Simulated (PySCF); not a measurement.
# GeH2SO (SMILES [OH][Ge][SH]) at BPW91/BFD-VTZ (Coulomb fitting set, core potential)

What is the energy change on altering one bond length of GeH2SO at BPW91/BFD-VTZ (Coulomb fitting set, core potential)? 

Program for the calculation: PySCF 2.14.0.

8 further runs of the same task are left out: 4 that didn't finish, 4 set aside as unsound or not needed.

**1. The system as given**

GeH2SO: 5 atoms, total charge 0, spin state singlet. As SMILES, `[OH][Ge][SH]`. Geometry: relaxed at PBE0-D4/def2-TZVP. This is one conformer, not always the lowest.

Bond lengths: O1–Ge2 1.782 Å, Ge2–S3 2.260 Å, O1–H4 0.961 Å, S3–H5 1.343 Å. Angles: O1–Ge2–S3 97.9°, Ge2–O1–H4 117.4°, Ge2–S3–H5 93.6°.

**2. Energy and gradient at BPW91/BFD-VTZ (Coulomb fitting set, core potential)**

Input file calc.py:

```python
import pyscf.grad
from pyscf import gto, dft

mol = gto.M(
    atom='''
O
Ge 1 1.782383
S 2 2.26009 1 97.87958
H 1 0.961482 2 117.3808 3 0.02436
H 3 1.342896 2 93.56242 1 -179.97957
''',
    verbose=4,
    ecp={'O': 'bfd', 'Ge': 'bfd', 'S': 'bfd', 'H': 'bfd'},
    max_memory=1860,
    basis='bfd-vtz',
)

mf = dft.RKS(mol, xc='b88,pw91')
mf = mf.density_fit(auxbasis='def2-universal-jfit')
mf.kernel()

e_tot = mf.e_tot
print('Final energy', e_tot)
grad = mf.Gradients().kernel()
```

Run with:

```
$ OMP_NUM_THREADS=1 python calc.py
```

What it wrote:

```text
PySCF version 2.14.0

[INPUT] num. atoms = 5
[INPUT] num. electrons = 18
[INPUT] charge = 0
[INPUT] spin (= nelec alpha-beta = 2S) = 0
[INPUT] symmetry False subgroup None
[INPUT] Mole.unit = angstrom
[INPUT] Symbol           X                Y                Z      unit          X                Y                Z       unit  Magmom
[INPUT]  1 O      0.000000000000   0.000000000000   0.000000000000 AA    0.000000000000   0.000000000000   0.000000000000 Bohr   0.0
[INPUT]  2 Ge     1.782383000000   0.000000000000   0.000000000000 AA    3.368215719081   0.000000000000   0.000000000000 Bohr   0.0
[INPUT]  3 S      2.092222181288   0.000000000000   2.238751100466 AA    3.953726914375   0.000000000000   4.230626440950 Bohr   0.0
[INPUT]  4 H     -0.442187734326   0.000362989339   0.853766661433 AA   -0.835613713519   0.000685950437   1.613385164392 Bohr   0.0
[INPUT]  5 H      3.431307807805   0.000477912187   2.137661421118 AA    6.484232005834   0.000903123145   4.039594632961 Bohr   0.0

nuclear repulsion = 28.3152264244497
number of shells = 37
number of NR pGTOs = 273
number of NR cGTOs = 113
basis = bfd-vtz
ecp = {'O': 'bfd', 'Ge': 'bfd', 'S': 'bfd', 'H': 'bfd'}

******** <class 'pyscf.df.df_jk.DFRKS'> ********
method = DFRKS
initial guess = minao
damping factor = 0
level_shift factor = 0
DIIS = <class 'pyscf.scf.diis.CDIIS'>
diis_start_cycle = 1
diis_space = 8
diis_damp = 0
SCF conv_tol = 1e-09
SCF conv_tol_grad = None
SCF max_cycles = 50
direct_scf = False
XC library pyscf.dft.libxc version 7.0.0
    S. Lehtola, C. Steigemann, M. J.T. Oliveira, and M. A.L. Marques.,  SoftwareX 7, 1–5 (2018)
XC functionals = b88,pw91
    A. D. Becke.,  Phys. Rev. A 38, 3098 (1988)
    J. P. Perdew. In P. Ziesche and H. Eschrig, editors, Proceedings of the 75. WE-Heraeus-Seminar and 21st Annual International Symposium on Electronic Structure of Solids, 11. Berlin, 1991. Akademie Verlag.
    J. P. Perdew, J. A. Chevary, S. H. Vosko, K. A. Jackson, M. R. Pederson, D. J. Singh, and C. Fiolhais.,  Phys. Rev. B 46, 6671 (1992)
    J. P. Perdew, J. A. Chevary, S. H. Vosko, K. A. Jackson, M. R. Pederson, D. J. Singh, and C. Fiolhais.,  Phys. Rev. B 48, 4978 (1993)
radial grids:
    Treutler-Ahlrichs [JCP 102, 346 (1995); DOI:10.1063/1.469408] (M4) radial grids

becke partition: Becke, JCP 88, 2547 (1988); DOI:10.1063/1.454033
pruning grids: <function nwchem_prune>
grids dens level: 3
symmetrized grids: False
atomic radii adjust function: <function treutler_atomic_radii_adjust>
small_rho_cutoff = 0
Set gradient conv threshold to 3.16228e-05
Initial guess from minao.
tot grids = 73224
init E= -31.1565082116358
  HOMO = -0.281146690423456  LUMO = -0.130724914458759  gap/eV = 4.09319
cycle= 1 E= -31.2180148709862  delta_E= -0.0615  |g|= 1.02  |ddm|= 3.68
  HOMO = -0.0772632897134482  LUMO = -0.00718995975439951  gap/eV = 1.90679
cycle= 2 E= -28.7800218031932  delta_E= 2.44  |g|= 2.97  |ddm|= 4.37
  HOMO = -0.189850506575199  LUMO = -0.0779548021671231  gap/eV = 3.04484
cycle= 3 E= -31.3487633284311  delta_E= -2.57  |g|= 0.434  |ddm|= 3.59
  HOMO = -0.238365983534718  LUMO = -0.0914561973077033  gap/eV = 3.99762
cycle= 4 E= -31.3849398592225  delta_E= -0.0362  |g|= 0.299  |ddm|= 1.52
  HOMO = -0.239059660828198  LUMO = -0.106246190147611  gap/eV = 3.61404
cycle= 5 E= -31.4185837310716  delta_E= -0.0336  |g|= 0.0939  |ddm|= 0.907
  HOMO = -0.232328185196725  LUMO = -0.097565472258424  gap/eV = 3.66708
cycle= 6 E= -31.4219216124051  delta_E= -0.00334  |g|= 0.0255  |ddm|= 0.211
  HOMO = -0.232800376091918  LUMO = -0.098965509464193  gap/eV = 3.64183
cycle= 7 E= -31.4221395101733  delta_E= -0.000218  |g|= 0.00564  |ddm|= 0.04
  HOMO = -0.233040661425546  LUMO = -0.0990918176721798  gap/eV = 3.64493
cycle= 8 E= -31.4221500384763  delta_E= -1.05e-05  |g|= 0.000933  |ddm|= 0.00961
  HOMO = -0.233025238579384  LUMO = -0.099040204074052  gap/eV = 3.64592
cycle= 9 E= -31.4221502720464  delta_E= -2.34e-07  |g|= 0.000359  |ddm|= 0.00209
  HOMO = -0.233042704150475  LUMO = -0.09905684398298  gap/eV = 3.64594
cycle= 10 E= -31.4221503064698  delta_E= -3.44e-08  |g|= 0.000184  |ddm|= 0.000664
  HOMO = -0.233031903720436  LUMO = -0.0990495672031229  gap/eV = 3.64585
cycle= 11 E= -31.4221503185954  delta_E= -1.21e-08  |g|= 2.39e-05  |ddm|= 0.000303
  HOMO = -0.233031637088959  LUMO = -0.0990502465261023  gap/eV = 3.64582
cycle= 12 E= -31.4221503188354  delta_E= -2.4e-10  |g|= 2.78e-06  |ddm|= 4.82e-05
  HOMO = -0.233031823918638  LUMO = -0.0990504678671369  gap/eV = 3.64582
Extra cycle  E= -31.4221503188311  delta_E= 4.3e-12  |g|= 4.91e-06  |ddm|= 1.07e-05
converged SCF energy = -31.4221503188311
Final energy -31.422150318831108

******** <class 'pyscf.df.grad.rks.Gradients'> for <class 'pyscf.df.df_jk.DFRKS'> ********
unit = Eh/Bohr
grid_response = False
--------------- DFRKS gradients ---------------
         x                y                z
0 O    -0.0042405828     0.0000007764     0.0084209968
1 Ge     0.0001644984     0.0000005818     0.0054999806
2 S     0.0036926386    -0.0000015860    -0.0062815465
3 H     0.0055584936    -0.0000002587    -0.0081295754
4 H    -0.0051918799     0.0000004947     0.0004920057
----------------------------------------------
```

It took 22 s on 1 thread of Intel Xeon Platinum 8488C (Sapphire Rapids), shared host; peak memory 0.98 GiB.

**3. The distorted shape at the same level**

Input file calc.py:

```python
import pyscf.grad
from pyscf import gto, dft

mol = gto.M(
    atom='''
O
Ge 1 1.782383
S 2 2.26009 1 97.87958
H 1 1.05763 2 117.3808 3 0.02436
H 3 1.342896 2 93.56242 1 -179.97957
''',
    basis='bfd-vtz',
    max_memory=1860,
    ecp='bfd',
    verbose=4,
    spin=0,
)

ks = dft.RKS(mol, xc='b88,pw91')
ks = ks.density_fit(auxbasis='def2-universal-jfit')
ks.kernel()

etot = ks.e_tot
print('Final energy', etot)
grad = ks.Gradients().kernel()
```

Run with:

```
$ OMP_NUM_THREADS=1 python calc.py
```

What it wrote:

```text
PySCF version 2.14.0

[INPUT] num. atoms = 5
[INPUT] num. electrons = 18
[INPUT] charge = 0
[INPUT] spin (= nelec alpha-beta = 2S) = 0
[INPUT] symmetry False subgroup None
[INPUT] Mole.unit = angstrom
[INPUT] Symbol           X                Y                Z      unit          X                Y                Z       unit  Magmom
[INPUT]  1 O      0.000000000000   0.000000000000   0.000000000000 AA    0.000000000000   0.000000000000   0.000000000000 Bohr   0.0
[INPUT]  2 Ge     1.782383000000   0.000000000000   0.000000000000 AA    3.368215719081   0.000000000000   0.000000000000 Bohr   0.0
[INPUT]  3 S      2.092222181288   0.000000000000   2.238751100466 AA    3.953726914375   0.000000000000   4.230626440950 Bohr   0.0
[INPUT]  4 H     -0.486406415778   0.000399288197   0.939143149982 AA   -0.919174911053   0.000754545338   1.774723345228 Bohr   0.0
[INPUT]  5 H      3.431307807805   0.000477912187   2.137661421118 AA    6.484232005834   0.000903123145   4.039594632961 Bohr   0.0

nuclear repulsion = 27.9884106046599
number of shells = 37
number of NR pGTOs = 273
number of NR cGTOs = 113
basis = bfd-vtz
ecp = bfd

******** <class 'pyscf.df.df_jk.DFRKS'> ********
method = DFRKS
initial guess = minao
damping factor = 0
level_shift factor = 0
DIIS = <class 'pyscf.scf.diis.CDIIS'>
diis_start_cycle = 1
diis_space = 8
diis_damp = 0
SCF conv_tol = 1e-09
SCF conv_tol_grad = None
SCF max_cycles = 50
direct_scf = False
XC library pyscf.dft.libxc version 7.0.0
    S. Lehtola, C. Steigemann, M. J.T. Oliveira, and M. A.L. Marques.,  SoftwareX 7, 1–5 (2018)
XC functionals = b88,pw91
    A. D. Becke.,  Phys. Rev. A 38, 3098 (1988)
    J. P. Perdew. In P. Ziesche and H. Eschrig, editors, Proceedings of the 75. WE-Heraeus-Seminar and 21st Annual International Symposium on Electronic Structure of Solids, 11. Berlin, 1991. Akademie Verlag.
    J. P. Perdew, J. A. Chevary, S. H. Vosko, K. A. Jackson, M. R. Pederson, D. J. Singh, and C. Fiolhais.,  Phys. Rev. B 46, 6671 (1992)
    J. P. Perdew, J. A. Chevary, S. H. Vosko, K. A. Jackson, M. R. Pederson, D. J. Singh, and C. Fiolhais.,  Phys. Rev. B 48, 4978 (1993)
radial grids:
    Treutler-Ahlrichs [JCP 102, 346 (1995); DOI:10.1063/1.469408] (M4) radial grids

becke partition: Becke, JCP 88, 2547 (1988); DOI:10.1063/1.454033
pruning grids: <function nwchem_prune>
grids dens level: 3
symmetrized grids: False
atomic radii adjust function: <function treutler_atomic_radii_adjust>
small_rho_cutoff = 0
Set gradient conv threshold to 3.16228e-05
[... 1 set-up line as earlier in the session ...]
tot grids = 73224
init E= -31.1325359612778
  HOMO = -0.280514808675978  LUMO = -0.130156088442522  gap/eV = 4.09147
cycle= 1 E= -31.2098169192015  delta_E= -0.0773  |g|= 1.02  |ddm|= 3.62
  HOMO = -0.0763743391747213  LUMO = -0.00836442063357568  gap/eV = 1.85064
cycle= 2 E= -28.6738557920589  delta_E= 2.54  |g|= 2.98  |ddm|= 4.39
  HOMO = -0.188940566673836  LUMO = -0.077214799885851  gap/eV = 3.04021
cycle= 3 E= -31.337679395711  delta_E= -2.66  |g|= 0.454  |ddm|= 3.64
  HOMO = -0.238395512993975  LUMO = -0.0910341526722211  gap/eV = 4.00991
cycle= 4 E= -31.3805278535722  delta_E= -0.0428  |g|= 0.295  |ddm|= 1.54
  HOMO = -0.239133053748509  LUMO = -0.106077855810686  gap/eV = 3.62062
cycle= 5 E= -31.4128970190918  delta_E= -0.0324  |g|= 0.101  |ddm|= 0.919
  HOMO = -0.231969728795538  LUMO = -0.0966802020991969  gap/eV = 3.68142
cycle= 6 E= -31.4168852268975  delta_E= -0.00399  |g|= 0.0252  |ddm|= 0.23
  HOMO = -0.2324949468125  LUMO = -0.0981254342010677  gap/eV = 3.65638
cycle= 7 E= -31.4170970796525  delta_E= -0.000212  |g|= 0.00592  |ddm|= 0.0398
  HOMO = -0.232755272884323  LUMO = -0.0982698638732931  gap/eV = 3.65953
cycle= 8 E= -31.4171091763188  delta_E= -1.21e-05  |g|= 0.00107  |ddm|= 0.0102
  HOMO = -0.232730801135733  LUMO = -0.0982062439861565  gap/eV = 3.66060
cycle= 9 E= -31.4171094849993  delta_E= -3.09e-07  |g|= 0.000447  |ddm|= 0.00234
  HOMO = -0.232753707899734  LUMO = -0.0982255080556935  gap/eV = 3.66070
cycle= 10 E= -31.4171095392944  delta_E= -5.43e-08  |g|= 0.00022  |ddm|= 0.000795
  HOMO = -0.232741025569968  LUMO = -0.0982179914120667  gap/eV = 3.66056
cycle= 11 E= -31.4171095569391  delta_E= -1.76e-08  |g|= 2.8e-05  |ddm|= 0.000384
  HOMO = -0.232740588542081  LUMO = -0.0982188475175281  gap/eV = 3.66052
cycle= 12 E= -31.417109557264  delta_E= -3.25e-10  |g|= 4.21e-06  |ddm|= 5.8e-05
  HOMO = -0.232740893077452  LUMO = -0.0982190909843478  gap/eV = 3.66052
Extra cycle  E= -31.4171095572479  delta_E= 1.61e-11  |g|= 9.61e-06  |ddm|= 1.77e-05
converged SCF energy = -31.4171095572479
Final energy -31.41710955724789

******** <class 'pyscf.df.grad.rks.Gradients'> for <class 'pyscf.df.df_jk.DFRKS'> ********
unit = Eh/Bohr
grid_response = False
--------------- DFRKS gradients ---------------
         x                y                z
0 O     0.0278246505    -0.0000240878    -0.0499619419
1 Ge     0.0007559092     0.0000005243     0.0042038646
2 S     0.0031899054    -0.0000015978    -0.0056554604
3 H    -0.0264670945     0.0000247815     0.0513410458
4 H    -0.0053213289     0.0000003931     0.0000732764
----------------------------------------------
```

Wall time 20 s (1 thread of Intel Xeon Platinum 8488C (Sapphire Rapids), shared host); peak memory 0.99 GiB.

**4. Results**

Level: BPW91/BFD-VTZ (Coulomb fitting set, core potential).

```
                                                         quantity         value
                                        first shape: total energy  -31.42215 Eh
                                       first shape: dipole moment        0.83 D
                                         first shape: HOMO energy      -6.34 eV
                                         first shape: LUMO energy      -2.70 eV
                                       first shape: HOMO–LUMO gap       3.65 eV
                            first shape: largest force on an atom    0.506 eV/Å
                                    distorted shape: total energy  -31.41711 Eh
                                   distorted shape: dipole moment        0.80 D
                                     distorted shape: HOMO energy      -6.33 eV
                                     distorted shape: LUMO energy      -2.67 eV
                                   distorted shape: HOMO–LUMO gap       3.66 eV
                        distorted shape: largest force on an atom    2.970 eV/Å
energy change with the O1–H4 bond stretched from 0.961 to 1.058 Å      0.137 eV
```

What this shows: With the O1–H4 bond stretched from 0.961 to 1.058 Å the energy rises by 0.14 eV (13.2 kJ/mol). The first shape isn't relaxed at this level, so the change isn't measured from a minimum. The largest force (first shape) is 0.51 eV/Å: the shape isn't a stationary point for this species at this level.
